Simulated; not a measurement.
# MnCoGe (P6_3/mmc): relaxation of cell and ions in Python

What cell does MnCoGe (P6_3/mmc) relax to? A script is to give a relaxation of cell and ions; the system is MnCoGe (P6_3/mmc).

Program: an electronic-structure code, driven from Python. Level of theory: DFT PBEsol+D3(BJ), plane waves, PAW. These are calculated values, not measurements.

### Step 1. Starting point

It takes space group P6_3/mmc (No. 194, hexagonal). The conventional cell has a = 4.091 Å, b = 4.091 Å, c = 5.144 Å, α = 90.00°, β = 90.00°, γ = 120.00°. Mn (site symmetry -3m) is surrounded by 2 Mn at 2.57 Å and 6 Co at 2.69 Å and 6 Ge at 2.69 Å. Around Co (site symmetry -6m2) lie 5 Ge at 2.36 to 2.57 Å and 6 Mn at 2.69 Å. Ge (site symmetry -6m2) is surrounded by 5 Co at 2.36 to 2.57 Å and 6 Mn at 2.69 Å.

No structure file is read: the coordinates are typed or built in the script.

### Step 2. The code

Contents of vcrelax.py:

```python
import json

import dft as az
from ase import Atoms
from ase.data import atomic_numbers
from ase.io import write
import matplotlib.pyplot as plt
import numpy as np
import spglib

XC = "pbesol"
VDW = "D3(BJ)"
MESH = (8, 8, 5)
SIGMA = 0.1

def edges_and_angles(cell):
    cell = np.asarray(cell)
    a, b, c = np.linalg.norm(cell, axis=1)
    cosines = cell[1] @ cell[2] / (b * c), cell[0] @ cell[2] / (a * c), cell[0] @ cell[1] / (a * b)
    return (a, b, c, *np.degrees(np.arccos(cosines)))


def main() -> None:
    mncoge = (
        az.Lattice.of([4.09114, 0.0, 0.0], [-2.04557, 3.543031, 0.0], [0.0, 0.0, 5.143882])
        .atom("Mn", [0.0, 0.0, 0.0])
        .atom("Mn", [0.0, 0.0, 0.5])
        .atom("Co", [1 / 3, 2 / 3, 0.75])
        .atom("Co", [2 / 3, 1 / 3, 0.25])
        .atom("Ge", [2 / 3, 1 / 3, 0.75])
        .atom("Ge", [1 / 3, 2 / 3, 0.25])
        .moments(Mn=4, Co=2.5)
    )

    calculation = (
        mncoge.calculation()
        .basis(16 * az.Ha)
        .functional(XC, dispersion=VDW)
        .spin("collinear")
        .kpoints(*MESH)
        .occupations(az.OccupationsMethod.FERMI_DIRAC, width=SIGMA)
        .relax(cell=True, stress_tolerance=0.1)
        .density()
    )
    out = calculation.run(threads=1, backend="cpu", events_out="events.ndjson")
    with open("events.ndjson") as stream:
        events = [json.loads(line) for line in stream]
    steps = [e["data"] for e in events if e["event"] == "relax_step"]
    report = out.report
    print("step   energy (eV)     max comp. (eV/A)   P (GPa)  SCF")
    for s in steps:
        print(f"{s['step']:4d} {s['lagrangian_ev']:15.5f} {s['allowed_force_max_ev_ang']:12.4f} {s['pressure_gpa']:10.3f} {s['n_scf']:5d}")

    first, last = steps[0], steps[-1]
    symbols = [site.symbol for site in out.lattice.sites]
    print(f"energy gained {first['lagrangian_ev'] - last['lagrangian_ev']:.4f} eV in {len(steps) - 1} steps")
    for label, vectors in (("before", first["cell_ang"]), ("after", out.lattice.cell_ang)):
        print(label, "a b c (A) {:.4f} {:.4f} {:.4f}  angles {:.2f} {:.2f} {:.2f}".format(*edges_and_angles(vectors)), f" V = {abs(np.linalg.det(vectors)):.3f} A^3")
    print("final stress xx yy zz (GPa, compression positive):", np.round(np.diag(report["stress_gpa"]), 3) + 0.0)

    fractions = [site.position_frac for site in out.lattice.sites]
    numbers = [atomic_numbers[s] for s in symbols]
    for tolerance in (1e-3, 1e-2, 1e-1):
        print(f"space group at {tolerance} A:", spglib.get_spacegroup((out.lattice.cell_ang, fractions, numbers), symprec=tolerance))

    relaxed = Atoms(symbols, positions=[site.position_ang for site in out.lattice.sites], cell=out.lattice.cell_ang, pbc=True)
    write("relaxed.cif", relaxed, format="cif")

    fig, (top, bottom) = plt.subplots(2, 1, sharex=True, figsize=(4.5, 4))
    top.plot([s["lagrangian_ev"] - last["lagrangian_ev"] for s in steps], "o-")
    top.set_ylabel("E - E(final) (eV)")
    bottom.semilogy([max(s["allowed_force_max_ev_ang"], 1e-6) for s in steps], "s-")
    bottom.set(xlabel="step", ylabel="largest force (eV/A)")
    fig.tight_layout()
    fig.savefig("relax.png", dpi=100)

    print(f"free energy      {report['free_energy_ev']:.5f} eV")
    print(f"per atom         {report['free_energy_ev'] / len(out.lattice.sites):.5f} eV")
    print(f"SCF iterations   {report['n_iterations']}  (converged: {report['converged']})")

    rho = out.density()
    total = sum(ch.density_e_per_ang3 for ch in rho.channels[:2]) if len(rho.channels) < 3 else rho.channels[0].density_e_per_ang3
    print("grid", rho.dims, "electrons", round(float(total.mean() * rho.cell_volume_ang3), 4))
    print(f"density range {total.min():.4f} to {total.max():.4f} e/A^3")
    print(np.array2string(total[:: max(rho.dims[0] // 8, 1), :: max(rho.dims[1] // 8, 1), 0], precision=3, suppress_small=True))


if __name__ == "__main__":
    main()
```

### Step 3. What the engine is handed

The engine receives this input:

```yaml
crystal:
  lattice:
    - [4.09114, 0.0, 0.0]
    - [-2.04557, 3.543031, 0.0]
    - [0.0, 0.0, 5.143882]
  atoms:
    - { symbol: Mn, position: [0.0, 0.0, 0.0] }
    - { symbol: Mn, position: [0.0, 0.0, 0.5] }
    - { symbol: Co, position: [0.3333333333333333, 0.6666666666666666, 0.75] }
    - { symbol: Co, position: [0.6666666666666666, 0.3333333333333333, 0.25] }
    - { symbol: Ge, position: [0.6666666666666666, 0.3333333333333333, 0.75] }
    - { symbol: Ge, position: [0.3333333333333333, 0.6666666666666666, 0.25] }
basis:
  ecutwfc: 435.382179935808
kpoints:
  mp_grid:
    grid: [8, 8, 5]
hamiltonian:
  xc: pbesol
  dispersion: d3bj
magnetization:
  spin_polarized: true
  per_species:
    Co: 2.5
    Mn: 4.0
scf:
  occupations:
    method: fermi_dirac
    width: 0.1
relax:
  cell:
    stress_tol: 0.1
output:
  write_density: true
```

### Step 4. Launch

On the command line:

```
python vcrelax.py
```

Q: Predict the main results. Wanted: free energy; moment, net / absolute; moves of the relaxation; energy gained; last largest force component; relaxed conventional cell; space group at the end.

**Answer**, as computed:

| quantity | value |
| --- | --- |
| free energy | -26434.3077 eV (-4405.7179 eV/atom) |
| moment, net / absolute | 5.40 / 5.83 μB per cell |
| moves of the relaxation | 4 |
| energy gained (ahead of the last change of basis) | 52.3 meV/atom |
| last largest force component | 0.0000 eV/Å |
| relaxed conventional cell | a = 3.987 Å, b = 3.987 Å, c = 4.960 Å, α = 90.00°, β = 90.00°, γ = 120.00° |
| space group at the end | P6_3/mmc |

**Reading.** Measured lattice constant a of MnCoGe: 4.087 Å (quoted in “Disorder-induced ferrimagnetism in sputtered MnxCoGe thin films”, 2019, arxiv:1910.00124). This calculation gives 3.987 Å (-2.4 %). A measured lattice constant c of MnCoGe is 5.316 Å (quoted in “Disorder-induced ferrimagnetism in sputtered MnxCoGe thin films”, 2019, arxiv:1910.00124); the calculated 4.960 Å misses it by -6.7 %. So large a difference can come from the functional, but also from another choice of axes, another phase or a misread value. That is the cell relaxed with PBEsol+D3(BJ), without thermal expansion or zero-point motion. The volume shrank by 8.4 % over 4 moves, and the space group stayed P6_3/mmc. Reading the output:
- Forces vanish by symmetry, so the ions can't move, and the end may be a saddle.
- For a metal this k-point mesh is coarse: on a finer one energies can move by several to tens of meV an atom and pressures by half a GPa or more, differences at one mesh by less.
- Energies along a relaxation are free energies. Rows at an unchanged volume are solved on a plane-wave basis chosen afresh for that cell, so the energy jumps there and such rows are no steps of the walk.
- Grid values close to the nuclei reflect the PAW or pseudopotential construction, not the all-electron fields.
- The structure comes from a database of computed cells and needn't be a stable or known phase.

**Sources of the measured values.**

“Disorder-induced ferrimagnetism in sputtered MnxCoGe thin films”, 2019, arxiv:1910.00124 quotes, for a bulk crystal of MnCoGe: lattice constant a 4.087 ± 0.001 Å; lattice constant c 5.316 ± 0.003 Å.

Cost: two timed runs behind this (inputs of 6 atoms) took 2.7 min of wall time each, on one thread of Arm Neoverse V1. The hosts were shared, and the program was a development build.
